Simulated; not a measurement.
# Bi2Te3: stress in a strained cell

Bi2Te3 is deformed so: equal xx and yy strain of -2 %. What stress and forces result, by LAPW, PAW and all-electron datasets made for the crystal?

Program: an electronic-structure code. Level of theory: DFT LDA, scalar-relativistic. These are calculated values, not measurements.

## (1) The starting structure

The structure is trigonal, space group R3m (No. 160). Conventional cell: a = 4.417 Å, b = 4.417 Å, c = 29.840 Å, α = 90.00°, β = 90.00°, γ = 120.00°. Bi (site symmetry 3m) has 3 Te at 3.03 Å and 3 Bi at 3.43 Å as nearest neighbours. Around Bi (site symmetry 3m) lie 3 Te at 3.27 Å and 3 Bi at 3.43 Å. Te (site symmetry 3m) has 6 Te at 3.04 to 3.45 Å as nearest neighbours. Te (site symmetry 3m) is surrounded by 3 Bi at 3.03 Å and 3 Te at 3.45 Å. Around Te (site symmetry 3m) lie 3 Te at 3.04 Å and 3 Bi at 3.27 Å.

Coordinates:

```
CELL_PARAMETERS angstrom
2.20850 1.27508 9.94667
-2.20850 1.27508 9.94667
0.00000 -2.55016 9.94667
ATOMIC_POSITIONS crystal
Bi 0.81200 0.81200 0.81200
Bi 0.40200 0.40200 0.40200
Te 0.61100 0.61100 0.61100
Te 0.20000 0.20000 0.20000
Te 0.00000 0.00000 0.00000
```

Atoms are numbered in the order of the input: Bi1, Bi2, Te3, Te4, Te5.

## (2) The deformed structure

Space group R3m before, R3m after.

## (3) LAPW, all electrons

The input, input.yaml:

```yaml
crystal:
  lattice:
    - [2.1643312288, 1.2495772175, 9.94667]
    - [-2.1643312288, 1.2495772175, 9.94667]
    - [0.0, -2.4991544352, 9.94667]
  atoms:
    - { symbol: Bi, position: [0.812, 0.812, 0.812] }
    - { symbol: Bi, position: [0.402, 0.402, 0.402] }
    - { symbol: Te, position: [0.611, 0.611, 0.611] }
    - { symbol: Te, position: [0.2, 0.2, 0.2] }
    - { symbol: Te, position: [0.0, 0.0, 0.0] }
kpoints:
  mp_grid: { grid: [8, 8, 8] }
  band_path:
    path:
      - [0.0, 0.0, 0.0]
      - [0.5, 0.5, 0.5]
      - [0.8228117883, 0.1771882117, 0.5]
      - [0.5, -0.1771882117, 0.1771882117]
      - [0.5, 0.0, 0.0]
      - [0.0, 0.0, 0.0]
      - [0.3385941059, -0.3385941059, 0.0]
      - [0.6614058941, 0.0, 0.3385941059]
      - [0.5, 0.0, 0.5]
    npoints: 5
scf:
  occupations: { method: fermi_dirac, width: 0.08 }
hamiltonian:
  xc: lda
  pseudopotentials: { kind: all_electron, lapw: { basis_error: 0.001 } }
output:
  forces: true
  stress: true
  eigenvalues: true
```

Started as:

```
$ dft run input.yaml --threads 2 --pin off --max-ram 8192MiB --backend cpu --events-out ev --progress --plain --runs-dir out
```

The log of the run (excerpt; [...] marks lines left out):

```text
LAPW: plane waves up to 7.594 Å⁻¹, error target 1.0e-3 eV per atom; small_component_spin mean_spin; Te in spheres of 1.467 Å, 24 of its electrons in bands, Dirac shells []; Bi in spheres of 1.517 Å, 37 of its electrons in bands, Dirac shells []
[...]
Pseudopotentials: kind: all_electron
Pseudopotential: Bi, LAPW, valence charge 37, Koelling and Harmon's equation, gaussian nucleus
Pseudopotential: Te, LAPW, valence charge 24, Koelling and Harmon's equation, gaussian nucleus
Functional definition: SPW92
[...]
Crystal: 5 atoms, lattice volume = 161.405 Å³
Basis set: ecut = 219.74442450179868 eV, 1189 PW (Γ), FFT grids on a1−a3, a2−a3, a3, exchange–correlation at level 2
Bands: 88, of which v1, the nominal top of the filled ones, is band 73 counted from 1 (72 counted from 0)
Symmetry: 6 space group operations
Space group: R3m (ITA 160), of the structure as read, at distance tolerance 5.4e-5 Å
k-points: 65 of 512 (time reversal used)
[...]
SCF iter   1: F=—  HF=-1724986.178050 eV  |F-HF|=—  |Δ(HF+E_count)|=         —  Δρ=1.05e-2  dr2=3.21e-1  ethr=2.19e-4  ⟨swp⟩=3.1  Hψ=35885  notcnv=0
[...]
the basis was enlarged: its passes take 183.6 KiB over the memory plan, 2 of 2 planned eigensolver slots
[...]
SCF iter   8: F=-1724986.093577 eV  HF=-1724986.093577 eV  |F-HF|=1.16e-9  |Δ(HF+E_count)|=   2.58e-8  Δρ=2.34e-6  dr2=6.50e-9  ethr=7.54e-11  ⟨swp⟩=2.0  Hψ=16855  notcnv=0
[...]
NSCF: frozen V_eff on 41 k-points
SCF converged after 8 iterations
Free energy (F): -1724986.093577 eV
[...]
E sigma→0 (E₀):  -1724986.077355 eV
Entropy (-TS):   -0.032444 eV (-6.489 meV/atom)
Fermi energy:    12.749542 eV
[...]
--- Forces (eV/Å), atoms counted from 1 ---
  atom   1  Bi     0.00000000     0.00000000    -0.96598870
  atom   2  Bi     0.00000000     0.00000000    -0.44244117
  atom   3  Te     0.00000000     0.00000000    -0.80937208
  atom   4  Te     0.00000000    -0.00000000     0.89063234
  atom   5  Te     0.00000000    -0.00000000     1.32716132
[...]
--- Stress (GPa, compression-positive) ---
        0.701206       0.000000       0.000000
        0.000000       0.701206       0.000000
        0.000000       0.000000      -0.875196
  P = ⅓ Tr σ = 0.1757 GPa (1.757 kbar)
--- Band table (eV; the first three rows and the last of 65) ---
[...]
```

Run time: 2 min. Hardware: 2 threads of Intel Xeon Platinum 8488C (Sapphire Rapids), shared host; peak memory 1.2 GiB.

Result: pressure 0.18 GPa; no gap; largest force 1.327 eV/Å.

## (4) PAW with frozen cores

The input, input.yaml:

```yaml
crystal:
  lattice:
    - [2.1643312288, 1.2495772175, 9.94667]
    - [-2.1643312288, 1.2495772175, 9.94667]
    - [0.0, -2.4991544352, 9.94667]
  atoms:
    - { symbol: Bi, position: [0.812, 0.812, 0.812] }
    - { symbol: Bi, position: [0.402, 0.402, 0.402] }
    - { symbol: Te, position: [0.611, 0.611, 0.611] }
    - { symbol: Te, position: [0.2, 0.2, 0.2] }
    - { symbol: Te, position: [0.0, 0.0, 0.0] }
kpoints:
  mp_grid: { grid: [8, 8, 8] }
scf:
  occupations: { method: fermi_dirac, width: 0.08 }
hamiltonian:
  xc: lda
  pseudopotentials: { kind: paw }
output:
  forces: true
  stress: true
  eigenvalues: true
  efg: { contact_densities: true }
  write_density: true
  write_potential: true
  elf: true
  volumetric_format: npy
```

Started as:

```
$ dft run input.yaml --threads 2 --pin off --max-ram 8192MiB --backend cpu --events-out ev --progress --plain --runs-dir out
```

The log of the run:

```text
basis.fft_grid_basis auto: the FFT boxes are laid along the combinations [[1, -1, 0], [0, 1, 0], [0, -1, 1]] of the cell's own vectors, 4.329, 10.256 and 4.329 Å long. The dense box has 30×72×30 points. Along the cell's own vectors, as sized, it would have 72×72×72, 5.76 times as many. Of the 6 symmetry operations that the crystal satisfies within crystal.symmetry.tolerance (time reversal apart; of a slab, those that keep its plane) the dense box along the cell's own vectors carries 6, and the one as laid loses 4 of those. basis.fft_grid_basis: typed keeps the cell's own vectors: state it where this run's energies or levels are differenced outside the engine with another run's, or held beside a run that keeps those vectors. Those combinations have planes normal to reciprocal vector 3, as the cell's own vectors have. Each planar average written beside output.write_density, output.write_potential has a row for each plane of the box: 30. The volumetric files lie along those combinations, not along the cell's own vectors: a cube or XSF file states them, and fields.json those of NumPy files.
Te, Bi: output.efg is read without spin–orbit coupling, which moves field gradients at and beside such atoms by some per cent and up to a factor of two; PAW files take it under magnetization.noncollinear and magnetization.spin_orbit
Engine: dft
Pseudopotentials: kind: paw
Pseudopotential: Bi, paw, valence charge 15, recommended cutoff 420 eV (normal)
Pseudopotential: Te, paw, valence charge 16, recommended cutoff 420 eV (normal)
[... 1 set-up line as earlier in the session ...]
  exchange = slater_x
  correlation = pw_c
Crystal: 5 atoms, lattice volume = 161.405 Å³
Basis set: ecut = 420 eV, 3165 PW (Γ), FFT grids on a1−a2, a2, −a2+a3
Bands: 47, of which v1, the nominal top of the filled ones, is band 39 counted from 1 (38 counted from 0)
[... 2 set-up lines as earlier in the session ...]
k-points: 65 of 512 (time reversal used)
Non-local potential: Bi, projectors of the file, l = 0: 2, l = 1: 2, l = 2: 2, l = 3: 2
Non-local potential: Te, projectors of the file, l = 0: 2, l = 1: 2, l = 2: 2, l = 3: 2
PAW form: soft (Blöchl's): semilocal exchange-correlation on the pseudo side does not see the compensation charge
PAW frozen core: Bi, regenerated for the run's functional, and the local potential with it (the file was generated under x = pbe(κ = 0.804, μ = 0.2195149727645171), c = pbe(β = 0.06672455060314922))
PAW frozen core: Te, regenerated for the run's functional, and the local potential with it (the file was generated under x = pbe(κ = 0.804, μ = 0.2195149727645171), c = pbe(β = 0.06672455060314922))
PAW one-centre angular grid: Bi, 590 points (default); XC on 64 Gauss nodes
PAW one-centre angular grid: Te, 590 points (default); XC on 64 Gauss nodes
Initial density: superposition of atomic densities (neutral atoms: chi_scale 0, normalization atom), corrected by the library's trained network
Initial wavefunctions: pseudopotential atomic-orbital guess
Functional: x = slater, c = lda
SCF iter   1: F=—  HF=-44653.071785 eV  |F-HF|=—  |Δ(HF+E_count)|=         —  Δρ=4.74e-3  dr2=1.04e-1  ethr=1.77e-3  ⟨swp⟩=9.4  Hψ=13836  notcnv=0  defer=2
preconditioner: auto → Kerker (q_TF=auto, 2.417 Å⁻¹)  [metal: Δε(μ)=0.010 eV  Ē_g=8.498 eV  σ=0.080 eV  W_gap=0.03  n_scr=42 (ndim 8)  ℏωp=15.5 eV  f_vac=0.005  D(μ)=1.31/eV (n_scr^D=2)]
SCF iter   2: F=—  HF=-44653.060288 eV  |F-HF|=—  |Δ(HF+E_count)|=   1.15e-2  Δρ=2.70e-3  dr2=4.11e-2  ethr=1.33e-4  ⟨swp⟩=1.0  Hψ=3576  notcnv=0  defer=5
SCF iter   3: F=—  HF=-44653.054666 eV  |F-HF|=—  |Δ(HF+E_count)|=   5.62e-3  Δρ=5.52e-4  dr2=5.38e-3  ethr=5.27e-5  ⟨swp⟩=1.1  Hψ=3013  notcnv=0  defer=5
SCF iter   4: F=—  HF=-44653.053976 eV  |F-HF|=—  |Δ(HF+E_count)|=   6.90e-4  Δρ=2.30e-4  dr2=5.29e-4  ethr=6.89e-6  ⟨swp⟩=2.0  Hψ=3284  notcnv=0  defer=5
SCF iter   5: F=—  HF=-44653.053910 eV  |F-HF|=—  |Δ(HF+E_count)|=   6.59e-5  Δρ=1.21e-4  dr2=8.52e-5  ethr=6.79e-7  ⟨swp⟩=1.9  Hψ=3439  notcnv=0  defer=5
SCF iter   6: F=—  HF=-44653.053902 eV  |F-HF|=—  |Δ(HF+E_count)|=   8.20e-6  Δρ=3.42e-5  dr2=7.58e-6  ethr=1.09e-7  ⟨swp⟩=2.0  Hψ=3778  notcnv=0  defer=15
SCF iter   7: F=—  HF=-44653.053901 eV  |F-HF|=—  |Δ(HF+E_count)|=   6.26e-7  Δρ=1.39e-5  dr2=5.42e-7  ethr=9.72e-9  ⟨swp⟩=2.1  Hψ=4103  notcnv=0  defer=15
SCF iter   8: F=-44653.053901 eV  HF=-44653.053901 eV  |F-HF|=2.75e-8  |Δ(HF+E_count)|=   7.87e-8  Δρ=4.67e-6  dr2=7.55e-8  ethr=1.28e-10  ⟨swp⟩=15.7  Hψ=26244  notcnv=0
SCF 1 converged in 8 iterations: F = -44653.053901 eV  dr2 = 7.55e-8
SCF converged after 8 iterations
Free energy (F): -44653.053901 eV
Harris-Foulkes:  -44653.053901 eV  (|F-HF|=2.75e-8)
Internal energy: -44653.021439 eV  (E = F + TS)
E sigma→0 (E₀):  -44653.037670 eV
Entropy (-TS):   -0.032462 eV (-6.492 meV/atom)
Fermi energy:    9.892235 eV
--- Per-component energies (eV) ---
  E_band       = -964.224083
  E_kinetic    = 1153.117821
  E_local      = -6706.896488  (includes V_loc(G=0)·N_el)
  E_nonlocal   = 212.565225
  E_hartree    = 3353.021253
  E_xc         = -674.012536
  E_vxc        = -605.566737  (∫ρ·V_xc dr)
  E_paw        = -34234.269886  (= ΣΔE_a)
  E_vpaw       = -1723.485503  (= ΣTr[D̂ρ^β])
  E_aug_tail   = -0.001669  (compensation charges beyond the density's cutoff)
  E_ewald      = -7758.571372
  E_core_change = 2.026214  (= ΣΔE_core)
  E_smearing   = -0.032462  (= −TS)
  E_closure    = 0.000000  (closes the sum)
  Σ components = -44653.053901   (vs F -44653.053901, Δ=0.00e0)
--- Forces (eV/Å), atoms counted from 1 ---
  atom   1  Bi     0.00000000     0.00000000    -0.96455537
  atom   2  Bi     0.00000000     0.00000000    -0.44278976
  atom   3  Te     0.00000000     0.00000000    -0.80747625
  atom   4  Te     0.00000000    -0.00000000     0.88854145
  atom   5  Te     0.00000000    -0.00000000     1.32626853
  max |Σ_I F_I| component: 1.14e-5 eV/Å
--- Stress (GPa, compression-positive) ---
        0.678699       0.000000       0.000000
        0.000000       0.678699       0.000000
        0.000000       0.000000      -0.899032
  P = ⅓ Tr σ = 0.1528 GPa (1.528 kbar)
--- PAW observables at the nuclei: V_zz in 10²¹ V/m², potentials from the cell's mean, atoms counted from 1 ---
  atom   1  Bi V_zz =    -3.391669   η = 0.0000   by run symmetry: allowed
            electrostatic potential = -17830.039580 V   contact ρ = 17837644.407771 e/Å³
  atom   2  Bi V_zz =    +2.713331   η = 0.0000   by run symmetry: allowed
            electrostatic potential = -17830.531171 V   contact ρ = 17837510.518648 e/Å³
  atom   3  Te V_zz =    +2.555911   η = 0.0000   by run symmetry: allowed
            electrostatic potential = -8649.391571 V   contact ρ = 1463004.938052 e/Å³
  atom   4  Te V_zz =    +2.619444   η = 0.0000   by run symmetry: allowed
            electrostatic potential = -8649.182749 V   contact ρ = 1463002.713546 e/Å³
  atom   5  Te V_zz =    +4.204270   η = 0.0000   by run symmetry: allowed
            electrostatic potential = -8648.814766 V   contact ρ = 1463030.590089 e/Å³
--- Band table (eV; the first three rows and the last of 65) ---
  k-point 0: bands = ["-27.6319", "-27.6317", "-27.6317", "-27.6231", "-27.6231", "-27.3128", "-27.3128", "-27.3100", "-27.3047", "-27.3047", "-27.0958", "-27.0926", "-27.0926", "-27.0873", "-27.0873", "-13.1866", "-13.1866", "-13.1520", "-13.1520", "-13.1483", "-12.5737", "-12.5687", "-12.5687", "-12.5585", "-12.5585", "-4.0479", "-3.3397", "-1.7991", "0.8062", "1.0115", "7.1792", "7.1867", "7.1867", "7.5819", "7.7590", "7.7590", "9.4492", "9.4492", "9.4765", "9.8761", "10.2203", "10.2203", "12.0625", "12.0625", "12.1636", "14.4325", "14.7316"]
  k-point 1: bands = ["-27.6317", "-27.6316", "-27.6313", "-27.6230", "-27.6229", "-27.3128", "-27.3128", "-27.3099", "-27.3047", "-27.3045", "-27.0957", "-27.0931", "-27.0927", "-27.0875", "-27.0872", "-13.1877", "-13.1849", "-13.1527", "-13.1514", "-13.1468", "-12.5735", "-12.5704", "-12.5687", "-12.5586", "-12.5567", "-3.9071", "-3.2193", "-1.6930", "0.6080", "0.9608", "6.1974", "6.5118", "6.8716", "7.5234", "7.6339", "8.2057", "8.7149", "9.2520", "9.2929", "10.5849", "10.8525", "10.9448", "11.8699", "11.8959", "12.2888", "14.0426", "14.6015"]
  k-point 2: bands = ["-27.6315", "-27.6314", "-27.6304", "-27.6228", "-27.6223", "-27.3128", "-27.3128", "-27.3097", "-27.3047", "-27.3041", "-27.0956", "-27.0944", "-27.0929", "-27.0879", "-27.0868", "-13.1906", "-13.1812", "-13.1546", "-13.1493", "-13.1428", "-12.5782", "-12.5698", "-12.5690", "-12.5584", "-12.5520", "-3.4945", "-2.8827", "-1.4023", "0.0421", "0.6955", "5.2719", "5.8620", "6.3649", "6.3961", "7.1470", "7.5640", "8.9694", "9.3433", "9.4723", "10.4873", "10.7266", "10.9599", "12.2843", "12.3403", "13.3996", "13.5817", "15.1950"]
  k-point 64: bands = ["-27.6319", "-27.6317", "-27.6317", "-27.6231", "-27.6231", "-27.3128", "-27.3128", "-27.3100", "-27.3047", "-27.3047", "-27.0958", "-27.0926", "-27.0926", "-27.0873", "-27.0873", "-13.1866", "-13.1866", "-13.1520", "-13.1520", "-13.1483", "-12.5737", "-12.5687", "-12.5687", "-12.5585", "-12.5585", "-3.8722", "-3.6686", "-1.1612", "-0.4159", "1.8556", "6.7010", "7.1817", "7.1817", "7.7915", "7.7915", "8.0843", "9.0145", "9.2086", "9.2086", "10.3725", "10.7879", "10.7879", "11.5758", "11.5758", "11.8416", "14.3763", "15.1531"]
```

Wall time 22 s (2 threads of Intel Xeon Platinum 8488C (Sapphire Rapids), shared host); peak memory 0.7 GiB.

Read from it: pressure 0.15 GPa; no gap; largest force 1.326 eV/Å; Vzz Bi1 -3.39 (η = 0.00), Bi2 2.71 (η = 0.00), Te3 2.56 (η = 0.00), Te4 2.62 (η = 0.00) (10²¹ V/m²).

The fields are shown in the conventional cell of this run's space group, carried over from its grid by interpolation.

Density in a lattice plane of the grid's cell (edges 4.33 and 29.84 Å, at 0.000 of the third edge), which holds Bi and Te.

Ten even steps from ' ' (0.02 e/Å³) to '@' (17.48 e/Å³):
```
            
            
            
--..      ..
            
            
            
**          
            
            
            
==..      ..
            
            
            
@@..      ..
            
            
            
@@..      ..
```
Columns run along the first of these edges and rows up along the second, over one cell in 6 and 20 even steps from the bottom left corner. Atoms in the plane (fractional): Bi at (1.00, 0.81), Bi at (0.00, 0.40), Te at (0.00, 0.61), Te at (1.00, 0.20), Te at (0.00, 0.00).

ELF in the same plane.

Values, 12 rows by 6 columns:
```
0.02 0.06 0.28 0.42 0.28 0.06
0.31 0.42 0.34 0.38 0.34 0.42
0.16 0.18 0.38 0.43 0.38 0.18
0.28 0.18 0.43 0.58 0.43 0.18
0.47 0.58 0.29 0.09 0.29 0.58
0.03 0.10 0.33 0.44 0.33 0.10
0.13 0.43 0.37 0.12 0.37 0.43
0.08 0.13 0.43 0.52 0.43 0.13
0.51 0.27 0.28 0.52 0.28 0.27
0.47 0.55 0.34 0.32 0.34 0.55
0.05 0.14 0.38 0.43 0.38 0.14
0.39 0.38 0.43 0.07 0.43 0.38
```
Columns run along the first of these edges and rows up along the second, over one cell in 6 and 12 even steps from the bottom left corner. Atoms in the plane (fractional): Bi at (1.00, 0.81), Bi at (0.00, 0.40), Te at (0.00, 0.61), Te at (1.00, 0.20), Te at (0.00, 0.00).

Both are smooth fields of the valence electrons: close to the nuclei they are not physical.

The highest ELF values outside the cores: 0.63 beside Te, off the lines to its neighbours, 1.3 Å from Te; 0.62 on the Te–Bi line, 1.2 Å from Te; 0.58 on the Te–Te line, 1.2 Å from Te.

(Continued in part 2 of 2.)
